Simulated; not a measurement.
**SrCd: biaxial against axial strain**

Aim: for SrCd, map the energy over biaxial and axial strain.

Program: an electronic-structure code. Level of theory: DFT r2SCAN, scalar-relativistic, plane waves, PAW. These are calculated values, not measurements.

## Step 1: The starting structure

It takes space group Pm-3m (No. 221, cubic). The conventional cell has a = 4.003 Å, b = 4.003 Å, c = 4.003 Å, α = 90.00°, β = 90.00°, γ = 90.00°. Sr (site symmetry m-3m) is surrounded by 8 Cd at 3.47 Å. Cd (site symmetry m-3m) has 8 Sr at 3.47 Å in its first shell of neighbours.

Coordinates:

```xyz
2
Lattice="4.0030 0.0000 0.0000 0.0000 4.0030 0.0000 0.0000 0.0000 4.0030" Properties=species:S:1:pos:R:3 pbc="T T T"
Sr    2.0015    2.0015    2.0015
Cd    0.0000    0.0000    0.0000
```

No relaxation comes first: the listed cell is the starting point.

## Step 2: The reference cell

The reference gives a free energy of -11823.9830 eV, pressure 0.77 GPa, largest force 0.000 eV/Å and gap on the mesh none (metal). It was computed beforehand with the settings of the runs below.

## Step 3: Next: biaxial against axial strain

The cell is strained by p along both x and y and by q along z, with fractional coordinates fixed.

## Step 4: p = -0.080, q = -0.080

The input, input.yaml:

```yaml
crystal:
  lattice:
    - [3.68276, 0.0, 0.0]
    - [0.0, 3.68276, 0.0]
    - [0.0, 0.0, 3.68276]
  atoms:
    - { symbol: Sr, position: [0.5, 0.5, 0.5] }
    - { symbol: Cd, position: [0.0, 0.0, 0.0] }
basis:
  ecutwfc: 500
kpoints:
  mp_grid: { grid: [12, 12, 12] }
hamiltonian:
  xc: r2scan
scf:
  occupations: { method: gaussian, width: 0.15 }
output:
  forces: true
  stress: true
  eigenvalues: true
```

The run is started by

```sh
$ dft run input.yaml --threads 1 --pin off --max-ram 2560MiB --backend cpu --events-out ev --progress --plain --runs-dir out
```

The program printed, shortened:

```text
Warning: RAYON_NUM_THREADS=1 ignored (pool sized by the plan → 1); use --threads N
[...]
Pseudopotentials: kind: paw
Pseudopotential: Sr, paw, valence charge 10, recommended cutoff 500 eV (meta_gga), Sr.paw
Pseudopotential: Cd, paw, valence charge 20, recommended cutoff 500 eV (meta_gga), Cd.paw
Functional definition: r2SCAN
[...]
Crystal: 2 atoms, lattice volume = 49.948 Å³
Basis set: ecut = 500 eV, 1309 PW (Γ), exchange–correlation on 108×108×108 points (64 copies of the dense FFT grid, shifted against one another)
Bands: 19, of which v1, the nominal top of the filled ones, is band 15 counted from 1 (14 counted from 0)
Symmetry: 48 space group operations
Space group: Pm-3m (ITA 221), of the structure as read, at distance tolerance 3.7e-5 Å
k-points: 84 of 1728
[...]
SCF iter   1: F=—  HF=-11823.374037 eV  |F-HF|=—  |Δ(HF+E_count)|=         —  Δρ=4.62e-3  dr2=1.16e-2  dr2_τ=1.13e-2  ethr=1.77e-3  ⟨swp⟩=6.1  Hψ=8453  notcnv=0
[...]
SCF iter   7: F=-11823.464717 eV  HF=-11823.464717 eV  |F-HF|=1.13e-8  |Δ(HF+E_count)|=   2.50e-7  Δρ=4.64e-6  dr2=1.12e-8  dr2_τ=2.39e-9  ethr=3.33e-10  ⟨swp⟩=7.6  Hψ=8042  notcnv=0
[...]
SCF converged after 7 iterations
Free energy (F): -11823.464717 eV
[...]
E sigma→0 (E₀):  -11823.461192 eV
Entropy (-TS):   -0.007049 eV (-3.524 meV/atom)
Fermi energy:    12.548975 eV
[...]
--- Forces (eV/Å), atoms counted from 1 ---
  atom   1  Sr    -0.00000000     0.00000000     0.00000000
  atom   2  Cd    -0.00000000     0.00000000     0.00000000
[...]
--- Stress (GPa, compression-positive) ---
       13.441528       0.000000       0.000000
        0.000000      13.441528       0.000000
       -0.000000       0.000000      13.441528
  P = ⅓ Tr σ = 13.4415 GPa (134.415 kbar)
--- Band table (eV; the first three rows and the last of 84) ---
  k-point 0: bands = ["-93.4347", "-53.5487", "-53.5487", "-53.5487", "-24.1586", "-5.4624", "-5.4624", "-5.4624", "2.9302", "2.9302", "3.2743", "3.2743", "3.2743", "5.6069", "14.0742", "14.0742", "17.7543", "17.7543", "17.7543"]
[...]
```

Run time: 9.8 s. Hardware: 1 thread of Arm Neoverse V2, shared host; peak memory 0.43 GiB.

## Step 5: At p = -0.080, q = 0.000

Changes to input.yaml since step 4:

```diff
@@ -4,3 +4,3 @@
     - [0.0, 3.68276, 0.0]
-    - [0.0, 0.0, 3.68276]
+    - [0.0, 0.0, 4.003]
   atoms:
@@ -20 +20,5 @@
   eigenvalues: true
+  write_density: true
+  write_potential: true
+  elf: true
+  volumetric_format: npy
```

The run is started by

```sh
$ dft run input.yaml --threads 1 --pin off --max-ram 2560MiB --backend cpu --events-out ev --progress --plain --runs-dir out
```

The program printed, shortened:

```text
[...]
SCF converged after 7 iterations
Free energy (F): -11823.730585 eV
[...]
E sigma→0 (E₀):  -11823.724273 eV
Entropy (-TS):   -0.012625 eV (-6.312 meV/atom)
Fermi energy:    11.304547 eV
[...]
--- Forces (eV/Å), atoms counted from 1 ---
  atom   1  Sr     0.00000000     0.00000000     0.00000000
  atom   2  Cd     0.00000000     0.00000000     0.00000000
[...]
--- Stress (GPa, compression-positive) ---
        8.424547       0.000000       0.000000
        0.000000       8.424547       0.000000
        0.000000       0.000000       6.685378
  P = ⅓ Tr σ = 7.8448 GPa (78.448 kbar)
--- Band table (eV; the first three rows and the last of 196) ---
  k-point 0: bands = ["-94.4917", "-54.6165", "-54.6029", "-54.6029", "-25.5024", "-6.8658", "-6.7823", "-6.7823", "1.9312", "1.9573", "2.2044", "2.2044", "2.2717", "4.6822", "12.7732", "12.9513", "15.1470", "16.7473", "16.7473"]
[...]
```

It took 32 s on 1 thread of Arm Neoverse V2, shared host; peak memory 0.54 GiB.

Density in a lattice plane of the grid's cell (edges 3.68 and 4.00 Å, at 0.000 of the third edge), which holds Cd.

Ten even steps from '0' (0.05 e/Å³) to '9' (26.48 e/Å³):
```
8753100000000000001357
5431000000000000000134
2110000000000000000011
0000000000000000000000
0000000000000000000000
0000000000000000000000
0000000000000000000000
0000000000000000000000
0000000000000000000000
0000000000000000000000
0000000000000000000000
0000000000000000000000
0000000000000000000000
0000000000000000000000
0000000000000000000000
0000000000000000000000
2110000000000000000011
5431000000000000000134
8753100000000000001357
9863100000000000001368
```
Columns run along the first of these edges and rows up along the second, over one cell in 22 and 20 even steps from the bottom left corner. Atoms in the plane (fractional): Cd at (0.00, 0.00).

ELF in the same plane.

Values, 12 rows by 12 columns:
```
0.74 0.62 0.44 0.27 0.25 0.38 0.44 0.38 0.25 0.27 0.44 0.62
0.46 0.41 0.31 0.24 0.31 0.39 0.42 0.39 0.31 0.24 0.31 0.41
0.26 0.24 0.24 0.30 0.35 0.34 0.31 0.34 0.35 0.30 0.24 0.24
0.28 0.31 0.35 0.37 0.30 0.18 0.14 0.18 0.30 0.37 0.35 0.31
0.47 0.47 0.44 0.35 0.18 0.08 0.06 0.08 0.18 0.35 0.44 0.47
0.53 0.52 0.46 0.32 0.14 0.06 0.03 0.06 0.14 0.32 0.46 0.52
0.47 0.47 0.44 0.35 0.18 0.08 0.06 0.08 0.18 0.35 0.44 0.47
0.28 0.31 0.35 0.37 0.30 0.18 0.14 0.18 0.30 0.37 0.35 0.31
0.26 0.24 0.24 0.30 0.35 0.34 0.31 0.34 0.35 0.30 0.24 0.24
0.46 0.41 0.31 0.24 0.31 0.39 0.42 0.39 0.31 0.24 0.31 0.41
0.74 0.62 0.44 0.27 0.25 0.38 0.44 0.38 0.25 0.27 0.44 0.62
0.92 0.76 0.50 0.30 0.24 0.37 0.44 0.37 0.24 0.30 0.50 0.76
```
Columns run along the first of these edges and rows up along the second, over one cell in 12 and 12 even steps from the bottom left corner. Atoms in the plane (fractional): Cd at (0.00, 0.00).

Both are smooth fields of the valence electrons: close to the nuclei they are not physical.

Outside the cores ELF peaks at 0.53 between the atoms, 1.9 Å from Cd.

## Step 6: Point p = -0.080, q = 0.080

Changes to input.yaml since step 5:

```diff
@@ -4,3 +4,3 @@
     - [0.0, 3.68276, 0.0]
-    - [0.0, 0.0, 4.003]
+    - [0.0, 0.0, 4.32324]
   atoms:
@@ -20,5 +20 @@
   eigenvalues: true
-  write_density: true
-  write_potential: true
-  elf: true
-  volumetric_format: npy
```

The run is started by

```sh
$ dft run input.yaml --threads 1 --pin off --max-ram 2560MiB --backend cpu --events-out ev --progress --plain --runs-dir out
```

The program printed, shortened:

```text
[...]
SCF converged after 7 iterations
Free energy (F): -11823.841054 eV
[...]
E sigma→0 (E₀):  -11823.834155 eV
Entropy (-TS):   -0.013797 eV (-6.899 meV/atom)
Fermi energy:    10.317741 eV
[...]
--- Forces (eV/Å), atoms counted from 1 ---
  atom   1  Sr     0.00000000    -0.00000000     0.00000000
  atom   2  Cd     0.00000000    -0.00000000     0.00000000
[...]
--- Stress (GPa, compression-positive) ---
        5.057663       0.000000       0.000000
        0.000000       5.057663       0.000000
        0.000000       0.000000       1.681761
  P = ⅓ Tr σ = 3.9324 GPa (39.324 kbar)
--- Band table (eV; the first three rows and the last of 196) ---
  k-point 0: bands = ["-95.3869", "-55.5156", "-55.4989", "-55.4989", "-26.7033", "-8.0844", "-7.9580", "-7.9580", "1.0725", "1.1187", "1.3143", "1.3143", "1.4094", "3.9120", "11.5336", "11.9533", "13.0444", "15.9219", "15.9219"]
[...]
```

It took 25 s on 1 thread of Arm Neoverse V2, shared host; peak memory 0.57 GiB.

## Step 7: p = 0.000, q = -0.080

Changes to input.yaml since step 6:

```diff
@@ -2,5 +2,5 @@
   lattice:
-    - [3.68276, 0.0, 0.0]
-    - [0.0, 3.68276, 0.0]
-    - [0.0, 0.0, 4.32324]
+    - [4.003, 0.0, 0.0]
+    - [0.0, 4.003, 0.0]
+    - [0.0, 0.0, 3.68276]
   atoms:
```

The run is started by

```sh
$ dft run input.yaml --threads 1 --pin off --max-ram 2560MiB --backend cpu --events-out ev --progress --plain --runs-dir out
```

The program printed, shortened:

```text
[...]
SCF converged after 7 iterations
Free energy (F): -11823.891207 eV
[...]
E sigma→0 (E₀):  -11823.883730 eV
Entropy (-TS):   -0.014953 eV (-7.477 meV/atom)
Fermi energy:    10.203520 eV
[...]
--- Forces (eV/Å), atoms counted from 1 ---
  atom   1  Sr    -0.00000000     0.00000000     0.00000000
  atom   2  Cd    -0.00000000    -0.00000000     0.00000000
[...]
--- Stress (GPa, compression-positive) ---
        2.994041       0.000000       0.000000
        0.000000       2.994041       0.000000
        0.000000       0.000000       5.286834
  P = ⅓ Tr σ = 3.7583 GPa (37.583 kbar)
--- Band table (eV; the first three rows and the last of 196) ---
  k-point 0: bands = ["-95.4843", "-55.6055", "-55.6055", "-55.5947", "-26.7595", "-8.0964", "-8.0964", "-8.0290", "0.9954", "1.0315", "1.1935", "1.2580", "1.2580", "3.8564", "11.7459", "11.8214", "14.2248", "14.2248", "15.8687"]
[...]
```

Wall time 23 s (1 thread of Arm Neoverse V2, shared host); peak memory 0.58 GiB.

## Step 8: At p = 0.000, q = 0.080

Changes to input.yaml since step 7:

```diff
@@ -4,3 +4,3 @@
     - [0.0, 4.003, 0.0]
-    - [0.0, 0.0, 3.68276]
+    - [0.0, 0.0, 4.32324]
   atoms:
```

The run is started by

```sh
$ dft run input.yaml --threads 1 --pin off --max-ram 2560MiB --backend cpu --events-out ev --progress --plain --runs-dir out
```

The program printed, shortened:

```text
Warning: RAYON_NUM_THREADS=1 ignored (pool sized by the plan → 1); use --threads N
[...]
[... 4 set-up lines as earlier in the session ...]
[...]
Crystal: 2 atoms, lattice volume = 69.276 Å³
Basis set: ecut = 500 eV, 1751 PW (Γ), exchange–correlation on 120×120×128 points (64 copies of the dense FFT grid, shifted against one another)
Bands: 19, of which v1, the nominal top of the filled ones, is band 15 counted from 1 (14 counted from 0)
Symmetry: 16 space group operations
Space group: P4/mmm (ITA 123), of the structure as read, at distance tolerance 4.1e-5 Å
k-points: 196 of 1728
[...]
SCF iter   1: F=—  HF=-11823.917816 eV  |F-HF|=—  |Δ(HF+E_count)|=         —  Δρ=4.29e-3  dr2=1.66e-2  dr2_τ=6.53e-3  ethr=1.77e-3  ⟨swp⟩=6.3  Hψ=20041  notcnv=0
[...]
SCF iter   7: F=-11823.961099 eV  HF=-11823.961099 eV  |F-HF|=2.70e-8  |Δ(HF+E_count)|=   3.17e-7  Δρ=5.14e-6  dr2=2.18e-8  dr2_τ=2.36e-9  ethr=3.33e-10  ⟨swp⟩=8.3  Hψ=19732  notcnv=0
[...]
SCF converged after 7 iterations
Free energy (F): -11823.961099 eV
[...]
E sigma→0 (E₀):  -11823.953728 eV
Entropy (-TS):   -0.014741 eV (-7.370 meV/atom)
Fermi energy:    8.365576 eV
[...]
--- Forces (eV/Å), atoms counted from 1 ---
  atom   1  Sr    -0.00000000     0.00000000     0.00000000
  atom   2  Cd    -0.00000000    -0.00000000     0.00000000
[...]
--- Stress (GPa, compression-positive) ---
       -0.761563       0.000000       0.000000
        0.000000      -0.761563       0.000000
        0.000000       0.000000      -2.030465
  P = ⅓ Tr σ = -1.1845 GPa (-11.845 kbar)
--- Band table (eV; the first three rows and the last of 196) ---
  k-point 0: bands = ["-97.2006", "-57.3238", "-57.3226", "-57.3226", "-28.9787", "-10.3179", "-10.2855", "-10.2855", "-0.6276", "-0.6040", "-0.4908", "-0.4908", "-0.4609", "2.4946", "9.8497", "10.0108", "11.4627", "12.7559", "12.7559"]
[...]
```

Wall time 26 s (1 thread of Arm Neoverse V2, shared host); peak memory 0.63 GiB.

## Step 9: At p = 0.080, q = -0.080

Changes to input.yaml since step 8:

```diff
@@ -2,5 +2,5 @@
   lattice:
-    - [4.003, 0.0, 0.0]
-    - [0.0, 4.003, 0.0]
-    - [0.0, 0.0, 4.32324]
+    - [4.32324, 0.0, 0.0]
+    - [0.0, 4.32324, 0.0]
+    - [0.0, 0.0, 3.68276]
   atoms:
@@ -20 +20,5 @@
   eigenvalues: true
+  write_density: true
+  write_potential: true
+  elf: true
+  volumetric_format: npy
```

The run is started by

```sh
$ dft run input.yaml --threads 1 --pin off --max-ram 2560MiB --backend cpu --events-out ev --progress --plain --runs-dir out
```

The program printed, shortened:

```text
Warning: RAYON_NUM_THREADS=1 ignored (pool sized by the plan → 1); use --threads N
[...]
[... 4 set-up lines as earlier in the session ...]
[...]
Crystal: 2 atoms, lattice volume = 68.832 Å³
Basis set: ecut = 500 eV, 1725 PW (Γ), exchange–correlation on 128×128×108 points (64 copies of the dense FFT grid, shifted against one another)
Bands: 19, of which v1, the nominal top of the filled ones, is band 15 counted from 1 (14 counted from 0)
[... 2 set-up lines as earlier in the session ...]
k-points: 196 of 1728
[...]
SCF iter   1: F=—  HF=-11823.847328 eV  |F-HF|=—  |Δ(HF+E_count)|=         —  Δρ=4.56e-3  dr2=2.50e-2  dr2_τ=6.50e-3  ethr=1.77e-3  ⟨swp⟩=6.7  Hψ=20568  notcnv=0
[...]
SCF iter   7: F=-11823.889708 eV  HF=-11823.889708 eV  |F-HF|=4.17e-8  |Δ(HF+E_count)|=   4.84e-7  Δρ=7.17e-6  dr2=6.20e-8  dr2_τ=3.05e-9  ethr=3.33e-10  ⟨swp⟩=12.9  Hψ=30405  notcnv=0
[...]
SCF converged after 7 iterations
Free energy (F): -11823.889708 eV
[...]
E sigma→0 (E₀):  -11823.881134 eV
Entropy (-TS):   -0.017148 eV (-8.574 meV/atom)
Fermi energy:    8.418165 eV
[...]
--- Forces (eV/Å), atoms counted from 1 ---
  atom   1  Sr     0.00000000    -0.00000000     0.00000000
  atom   2  Cd    -0.00000000    -0.00000000     0.00000000
[...]
--- Stress (GPa, compression-positive) ---
       -2.378675       0.000000       0.000000
        0.000000      -2.378675       0.000000
        0.000000       0.000000       1.570536
  P = ⅓ Tr σ = -1.0623 GPa (-10.623 kbar)
--- Band table (eV; the first three rows and the last of 196) ---
  k-point 0: bands = ["-97.1198", "-57.2460", "-57.2460", "-57.2345", "-28.9478", "-10.2743", "-10.2743", "-10.1968", "-0.5869", "-0.5177", "-0.4494", "-0.3594", "-0.3594", "2.5419", "9.8587", "9.8690", "11.5089", "11.5089", "13.2699"]
[...]
```

Run time: 34 s. Hardware: 1 thread of Arm Neoverse V2, shared host; peak memory 0.61 GiB.

Density in a lattice plane of the grid's cell (edges 4.32 and 3.68 Å, at 0.000 of the third edge), which holds Cd.

Ten even steps from '0' (0.04 e/Å³) to '9' (26.50 e/Å³):
```
874210000000000000001247
442100000000000000000124
211000000000000000000011
000000000000000000000000
000000000000000000000000
000000000000000000000000
000000000000000000000000
000000000000000000000000
000000000000000000000000
000000000000000000000000
000000000000000000000000
000000000000000000000000
000000000000000000000000
000000000000000000000000
211000000000000000000011
442100000000000000000124
874210000000000000001247
985310000000000000001358
```
Columns run along the first of these edges and rows up along the second, over one cell in 24 and 18 even steps from the bottom left corner. Atoms in the plane (fractional): Cd at (0.00, 0.00).

ELF in the same plane.

Ten even steps from ' ' (0.10) to '@' (0.92):
```
@@%%**++--::....::--==========--::....::--++**%%
****++==--::....::--==========--::....::--==++**
======--::....::::----======----::::....::--====
----::::......::------------------::......::::--
............::::----::::::::::----::::..........
........::::::--::::::......::::::--::::::......
....::::::::::::::....      ....::::::::::::::..
::::::::::::::::....          ....::::::::::::::
::::::----::::::..              ..::::::----::::
::::::::::::::::....          ....::::::::::::::
....::::::::::::::....      ....::::::::::::::..
........::::::--::::::......::::::--::::::......
............::::----::::::::::----::::..........
----::::......::------------------::......::::--
======--::....::::----======----::::....::--====
****++==--::....::--==========--::....::--==++**
@@%%**++--::....::--==========--::....::--++**%%
@@@@##++==::....::--==========--::....::==++##@@
```
Columns run along the first of these edges and rows up along the second, over one cell in 24 and 18 even steps from the bottom left corner. Atoms in the plane (fractional): Cd at (0.00, 0.00).

Both are smooth fields of the valence electrons: close to the nuclei they are not physical.

The highest ELF values outside the cores: 0.48 between the atoms, 2.2 Å from Cd.

## Step 10: p = 0.080, q = 0.000

Changes to input.yaml since step 9:

```diff
@@ -4,3 +4,3 @@
     - [0.0, 4.32324, 0.0]
-    - [0.0, 0.0, 3.68276]
+    - [0.0, 0.0, 4.003]
   atoms:
@@ -20,5 +20 @@
   eigenvalues: true
-  write_density: true
-  write_potential: true
-  elf: true
-  volumetric_format: npy
```

The run is started by

```sh
$ dft run input.yaml --threads 1 --pin off --max-ram 2560MiB --backend cpu --events-out ev --progress --plain --runs-dir out
```

The program printed, shortened:

```text
Warning: RAYON_NUM_THREADS=1 ignored (pool sized by the plan → 1); use --threads N
[...]
[... 4 set-up lines as earlier in the session ...]
[...]
Crystal: 2 atoms, lattice volume = 74.818 Å³
Basis set: ecut = 500 eV, 1879 PW (Γ), exchange–correlation on 128×128×120 points (64 copies of the dense FFT grid, shifted against one another)
Bands: 19, of which v1, the nominal top of the filled ones, is band 15 counted from 1 (14 counted from 0)
[... 1 set-up line as earlier in the session ...]
Space group: P4/mmm (ITA 123), of the structure as read, at distance tolerance 4.2e-5 Å
k-points: 196 of 1728
[...]
SCF iter   1: F=—  HF=-11823.854292 eV  |F-HF|=—  |Δ(HF+E_count)|=         —  Δρ=4.29e-3  dr2=1.96e-2  dr2_τ=5.93e-3  ethr=1.77e-3  ⟨swp⟩=6.4  Hψ=20094  notcnv=0
[...]
SCF iter   7: F=-11823.889832 eV  HF=-11823.889832 eV  |F-HF|=3.91e-8  |Δ(HF+E_count)|=   3.31e-7  Δρ=5.78e-6  dr2=4.02e-8  dr2_τ=2.07e-9  ethr=3.33e-10  ⟨swp⟩=8.6  Hψ=19680  notcnv=0
[...]
SCF converged after 7 iterations
Free energy (F): -11823.889832 eV
[...]
E sigma→0 (E₀):  -11823.880941 eV
Entropy (-TS):   -0.017783 eV (-8.891 meV/atom)
Fermi energy:    7.564159 eV
[...]
--- Forces (eV/Å), atoms counted from 1 ---
  atom   1  Sr    -0.00000000     0.00000000     0.00000000
  atom   2  Cd    -0.00000000     0.00000000     0.00000000
[...]
--- Stress (GPa, compression-positive) ---
       -3.100382       0.000000       0.000000
        0.000000      -3.100382       0.000000
        0.000000       0.000000      -1.478078
  P = ⅓ Tr σ = -2.5596 GPa (-25.596 kbar)
--- Band table (eV; the first three rows and the last of 196) ---
  k-point 0: bands = ["-97.9439", "-58.0702", "-58.0702", "-58.0660", "-29.9640", "-11.2854", "-11.2854", "-11.2629", "-1.3426", "-1.3205", "-1.2472", "-1.2149", "-1.2149", "1.9307", "9.1057", "9.1379", "10.8538", "10.8538", "12.1695"]
[...]
```

It took 28 s on 1 thread of Arm Neoverse V2, shared host; peak memory 0.66 GiB.

## Step 11: At p = 0.080, q = 0.080

Changes to input.yaml since step 10:

```diff
@@ -4,3 +4,3 @@
     - [0.0, 4.32324, 0.0]
-    - [0.0, 0.0, 4.003]
+    - [0.0, 0.0, 4.32324]
   atoms:
```

The run is started by

```sh
$ dft run input.yaml --threads 1 --pin off --max-ram 2560MiB --backend cpu --events-out ev --progress --plain --runs-dir out
```

The program printed, shortened:

```text
Warning: RAYON_NUM_THREADS=1 ignored (pool sized by the plan → 1); use --threads N
[...]
[... 4 set-up lines as earlier in the session ...]
[...]
Crystal: 2 atoms, lattice volume = 80.803 Å³
Basis set: ecut = 500 eV, 2103 PW (Γ), exchange–correlation on 128×128×128 points (64 copies of the dense FFT grid, shifted against one another)
Bands: 19, of which v1, the nominal top of the filled ones, is band 15 counted from 1 (14 counted from 0)
[... 1 set-up line as earlier in the session ...]
Space group: Pm-3m (ITA 221), of the structure as read, at distance tolerance 4.3e-5 Å
k-points: 84 of 1728
[...]
SCF iter   1: F=—  HF=-11823.760486 eV  |F-HF|=—  |Δ(HF+E_count)|=         —  Δρ=4.23e-3  dr2=1.97e-2  dr2_τ=5.50e-3  ethr=1.77e-3  ⟨swp⟩=6.5  Hψ=8522  notcnv=0
[...]
SCF iter   7: F=-11823.790944 eV  HF=-11823.790944 eV  |F-HF|=4.18e-8  |Δ(HF+E_count)|=   2.95e-7  Δρ=5.75e-6  dr2=3.65e-8  dr2_τ=1.04e-9  ethr=3.33e-10  ⟨swp⟩=8.8  Hψ=8333  notcnv=0
[...]
SCF converged after 7 iterations
Free energy (F): -11823.790944 eV
[...]
E sigma→0 (E₀):  -11823.781584 eV
Entropy (-TS):   -0.018721 eV (-9.360 meV/atom)
Fermi energy:    6.860490 eV
[...]
--- Forces (eV/Å), atoms counted from 1 ---
  atom   1  Sr    -0.00000000     0.00000000    -0.00000000
  atom   2  Cd    -0.00000000     0.00000000     0.00000000
[...]
--- Stress (GPa, compression-positive) ---
       -3.535349       0.000000       0.000000
        0.000000      -3.535349       0.000000
        0.000000       0.000000      -3.535349
  P = ⅓ Tr σ = -3.5353 GPa (-35.353 kbar)
--- Band table (eV; the first three rows and the last of 84) ---
  k-point 0: bands = ["-98.6461", "-58.7732", "-58.7732", "-58.7732", "-30.8897", "-12.2013", "-12.2013", "-12.2013", "-2.0084", "-2.0084", "-1.9313", "-1.9313", "-1.9313", "1.4180", "8.4141", "8.4141", "10.3139", "10.3139", "10.3139"]
[...]
```

Wall time 13 s (1 thread of Arm Neoverse V2, shared host); peak memory 0.54 GiB.

(Part 1 of 2 ends here.)
